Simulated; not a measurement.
# Ge2F+ (singlet): one geometry, many settings

What do other methods and options give for Ge2F+ (singlet) at this geometry, and how long do they take?

The runs use an electronic-structure code, Gaussian basis; the settings change from run to run.

22 further runs of the same task are left out: 2 for a known fault of the program, 7 that didn't finish, 13 set aside as unsound or not needed.

## 1. What is computed

The geometry is a PBE0/def2-TZVP stationary point (not a proven minimum) of the parent state, kept for this charge and spin. No spin-orbit coupling is included. The filled d shell of Ge may be among the frozen orbitals whatever the setting's name suggests; the logs give the count.

3 atoms, charge 1, spin multiplicity 1.

Atoms are counted from 1 here; the program's logs count them from 0.

Bond lengths: F1–Ge2 2.007 Å, F1–Ge3 2.007 Å, Ge2–Ge3 2.411 Å. Angles: Ge2–F1–Ge3 73.8°, F1–Ge2–Ge3 53.1°, F1–Ge3–Ge2 53.1°.

## 2. HF/def2-SVPD

in.yaml reads:

```yaml
crystal:
  periodic: [false, false, false]
  atoms:
    - {symbol: F, position_ang: [0.000000, -1.419044, 0.000000]}
    - {symbol: Ge, position_ang: [0.000000, 0.185570, 1.205501]}
    - {symbol: Ge, position_ang: [0.000000, 0.185570, -1.205501]}
basis:
  gaussian: {orbitals: def2-SVPD}
total_charge: 1
magnetization: {spin_polarized: false}
hamiltonian: {xc: hf}
output: {forces: true, orbitals: {seedname: orbitals}}
```

On the command line:

```console
$ dft run in.yaml --threads 1 --pin off --events-out ev --progress --plain --max-ram 2393MiB
```

The program printed:

```text
Functional definition: HF
  name "HF"
  cite "Fock, Z. Phys. 61, 126 (1930) doi:10.1007/BF01340294"
  parent pbe
  exchange = exact_x
  correlation = 0
953 factors; integrals over basis functions are off by at most 4.0e-4 eV
mean field evaluation 1: about -115622.1050 eV, gradient 6.1e1 eV
mean field evaluation 2: about -115622.1538 eV, gradient 6.1e1 eV
mean field evaluation 4: about -115629.1126 eV, gradient 3.7e0 eV
mean field evaluation 8: about -115629.2013 eV, gradient 2.2e-1 eV
mean field evaluation 16: about -115610.0631 eV, gradient 5.9e1 eV
mean field -115629.20239408 eV, -4249.2948116939 hartree, gradient 2.8e-5 eV, S^2 0.000000; 0 other end points of the search recorded, 0 dependent functions left out
the calculation of the forces begins
reference -115629.20239408 eV, -4249.2948116939 hartree; 36, 36 occupied and 63, 63 virtual orbitals, 953 factors
Total energy: -115629.20239408 eV, -4249.2948116939 hartree
Atom 0 at     0.000000    -1.419044     0.000000 Å, force     0.000000     1.192691    -0.000000 eV/Å
Atom 1 at     0.000000     0.185570     1.205501 Å, force    -0.000000    -0.596345     2.205671 eV/Å
Atom 2 at     0.000000     0.185570    -1.205501 Å, force     0.000000    -0.596346    -2.205671 eV/Å
Dipole moment:     0.000000     0.626798    -0.000000 e Å
```

It took 2.5 s on 1 thread of Arm Neoverse V2, shared host.

## 3. MP2 on UHF/cc-pVDZ

in.yaml reads:

```yaml
crystal:
  periodic: [false, false, false]
  atoms:
    - {symbol: F, position_ang: [0.000000, -1.419044, 0.000000]}
    - {symbol: Ge, position_ang: [0.000000, 0.185570, 1.205501]}
    - {symbol: Ge, position_ang: [0.000000, 0.185570, -1.205501]}
basis:
  gaussian: {orbitals: cc-pVDZ}
total_charge: 1
magnetization: {spin_polarized: true, initial_magnetization: 0}
correlation: {method: mp2, electrons: outside_noble_gas}
scf: {lower_state_search: light}
```

Launched as before.

The program printed, shortened:

```text
Functional definition: HF
  name "HF"
  cite "Fock, Z. Phys. 61, 126 (1930) doi:10.1007/BF01340294"
  parent pbe
[...]
785 factors; integrals over basis functions are off by at most 7.3e-4 eV
[...]
mean field -115644.25349646 eV, -4249.8479295044 hartree, gradient 1.4e-6 eV, S^2 0.874811; 10 other end points of the search recorded, 0 dependent functions left out
29 core orbitals not correlated: weight in the atoms' cores, before any rotation towards them, 0.977 or more for the frozen orbitals, at most 0.025 for the correlated occupied ones
reference -115644.25349646 eV, -4249.8479295044 hartree; 7, 7 occupied and 32, 32 virtual orbitals, 785 factors
second order -8.10268399 eV of doubles, -0.00000000 eV of singles
Total energy: -115652.35618044 eV, -4250.1456976487 hartree
```

Run time: 10 s. Hardware: 1 thread of Arm Neoverse V2, shared host; peak memory 0.26 GiB.

From the report: ⟨S²⟩ of the determinant 0.875 (pure singlet: 0.00). The determinant is far from a pure spin state, so its energy mixes those of several spin states (harmless only where they are near-degenerate, as at dissociation).

## 4. BCCD/cc-pVDZ

in.yaml reads:

```yaml
crystal:
  periodic: [false, false, false]
  atoms:
    - {symbol: F, position_ang: [0.000000, -1.419044, 0.000000]}
    - {symbol: Ge, position_ang: [0.000000, 0.185570, 1.205501]}
    - {symbol: Ge, position_ang: [0.000000, 0.185570, -1.205501]}
basis:
  gaussian: {orbitals: cc-pVDZ, point_charges: [{charge: -0.50, position_ang: [2.746, 0.410, 0.005]}]}
total_charge: 1
magnetization: {spin_polarized: false}
hamiltonian: {xc: {name: r2SCAN}}
correlation: {method: bccd, electrons: outside_noble_gas}
accuracy: high
output: {forces: true}
```

Same command.

The program printed, shortened:

```text
Functional definition: r2SCAN
  name "r2SCAN"
  cite "Furness, Kaplan, Ning, Perdew & Sun, J. Phys. Chem. Lett. 11, 8208 (2020) doi:10.1021/acs.jpclett.0c02405"
  cite "Furness, Kaplan, Ning, Perdew & Sun, J. Phys. Chem. Lett. 11, 9248 (2020) doi:10.1021/acs.jpclett.0c03077"
  parent r2scan
[...]
1383 factors; integrals over basis functions are off by at most 4.4e-9 eV
[...]
mean field -115744.27164708 eV, -4253.5235287451 hartree, gradient 2.9e-8 eV, S^2 0.000000; 0 other end points of the search recorded, 0 dependent functions left out; unrestricted orbitals would lower it
[...]
unrestricted determinant -115646.93087174 eV, -4249.9463212314 hartree, S^2 0.6528
29 core orbitals not correlated: weight in the atoms' cores, before any rotation towards them, 0.965 or more for the frozen orbitals, at most 0.043 for the correlated occupied ones
reference -115645.68493530 eV, -4249.9005339115 hartree; 7, 7 occupied and 32, 32 virtual orbitals, 1383 factors
second order -9.24178842 eV of doubles, -0.55745467 eV of singles
cycle   1  -9.08405179 eV  change    6.7e-1 eV  update   1.7e-1
[...]
cycle  30  -9.80936729 eV  change  -7.9e-10 eV  update  5.7e-10
[...]
Total energy: -115655.49430259 eV, -4250.2610215105 hartree
Atom 0 at     0.000000    -1.419044     0.000000 Å, force    -0.022604     0.850606    -0.000700 eV/Å
Atom 1 at     0.000000     0.185570     1.205501 Å, force     0.551339    -0.387332     2.079072 eV/Å
Atom 2 at     0.000000     0.185570    -1.205501 Å, force     0.547940    -0.388487    -2.077903 eV/Å
Dipole moment:     0.204366     0.598251     0.000657 e Å
```

Wall time 44 s (1 thread of Arm Neoverse V2, shared host); peak memory 0.31 GiB.

From the report: correlation -9.8094 eV; largest double amplitude 0.09.

## 5. CCSD on UHF/def2-SVP

in.yaml reads:

```yaml
crystal:
  periodic: [false, false, false]
  atoms:
    - {symbol: F, position_ang: [0.000000, -1.419044, 0.000000]}
    - {symbol: Ge, position_ang: [0.000000, 0.185570, 1.205501]}
    - {symbol: Ge, position_ang: [0.000000, 0.185570, -1.205501]}
basis:
  gaussian: {orbitals: def2-SVP, fitting: {mean_field: def2-universal-jkfit}}
total_charge: 1
magnetization: {spin_polarized: true, initial_magnetization: 0}
correlation: {method: ccsd, electrons: outside_noble_gas}
output: {forces: true}
```

The command is unchanged.

The program printed, shortened:

```text
Functional definition: HF
  name "HF"
  cite "Fock, Z. Phys. 61, 126 (1930) doi:10.1007/BF01340294"
  parent pbe
[...]
609 factors; integrals over basis functions are off by at most 8.6e-2 eV
[...]
mean field -115629.18183092 eV, -4249.2940560118 hartree, gradient 7.0e-6 eV, S^2 0.879266; 14 other end points of the search recorded, 0 dependent functions left out
determinant -115629.18183092 eV, -4249.2940560118 hartree, with singles and doubles -115638.05978943 eV, -4249.6203149693 hartree
determinant -115628.82760803 eV, -4249.2810385607 hartree, with singles and doubles -115637.75028797 eV, -4249.6089410004 hartree
determinant -115627.32027791 eV, -4249.2256452004 hartree, with singles and doubles -115636.32593998 eV, -4249.5565971773 hartree
determinant -115626.24211291 eV, -4249.1860233677 hartree, with singles and doubles -115635.54606219 eV, -4249.5279371971 hartree
[...]
determinant -115626.62278925 eV, -4249.2000129649 hartree, with singles and doubles -115636.51396711 eV, -4249.5635070469 hartree
29 core orbitals not correlated: weight in the atoms' cores, before any rotation towards them, 0.980 or more for the frozen orbitals, at most 0.022 for the correlated occupied ones
reference -115629.18183092 eV, -4249.2940560118 hartree; 7, 7 occupied and 42, 42 virtual orbitals, 609 factors
second order -8.11937892 eV of doubles, -0.00000000 eV of singles
cycle   1  -8.93802965 eV  change    1.6e-6 eV  update   2.6e-6
[...]
cycle  10  -8.93802954 eV  change    1.5e-8 eV  update   1.9e-7
[...]
Total energy: -115638.11986045 eV, -4249.6225225388 hartree
Atom 0 at     0.000000    -1.419044     0.000000 Å, force     0.000000     1.036779     0.000000 eV/Å
Atom 1 at     0.000000     0.185570     1.205501 Å, force    -0.000000    -0.518390     2.261628 eV/Å
Atom 2 at     0.000000     0.185570    -1.205501 Å, force    -0.000000    -0.518390    -2.261628 eV/Å
Dipole moment:    -0.000000     0.555556    -0.000000 e Å
```

Wall time 55 s (1 thread of Arm Neoverse V2, shared host).

From the report: ⟨S²⟩ of the determinant 0.879 (pure singlet: 0.00); correlation -8.9380 eV; T1 0.089; largest double amplitude 0.06. The determinant is far from a pure spin state, so its energy mixes those of several spin states (harmless only where they are near-degenerate, as at dissociation).

## 6. All runs side by side

Where basis and cores are those of an earlier RCCSDT(Q)/cc-pVDZ run (-115653.5278 eV), and the state is the same kind, the miss against it is given.

| level | correlated | functions | energy (eV) | from RCCSDT(Q) (meV) | time |
| --- | --- | --- | --- | --- | --- |
| HF/def2-SVPD |  | 99 | -115629.2024 |  | 2.5 s |
| MP2 on UHF/cc-pVDZ | outside noble gas | 68 | -115652.3562 | 1171.7 | 10 s |
| BCCD/cc-pVDZ (beside a point charge, on r2SCAN orbitals) | outside noble gas | 68 | -115655.4943 |  | 44 s |
| CCSD on UHF/def2-SVP | outside noble gas | 78 | -115638.1199 |  | 55 s |

## 7. Outcome

| quantity | value |
| --- | --- |
| runs | 4 |
| quickest | HF/def2-SVPD, 2.5 s |
| slowest | CCSD on UHF/def2-SVP, 55 s |

**Reading.** Total energies in different bases, with other cores or another treatment of relativity can't be set against each other. CCSD on UHF/def2-SVP took 22 times as long as HF/def2-SVPD; the jobs differ in more than the method.
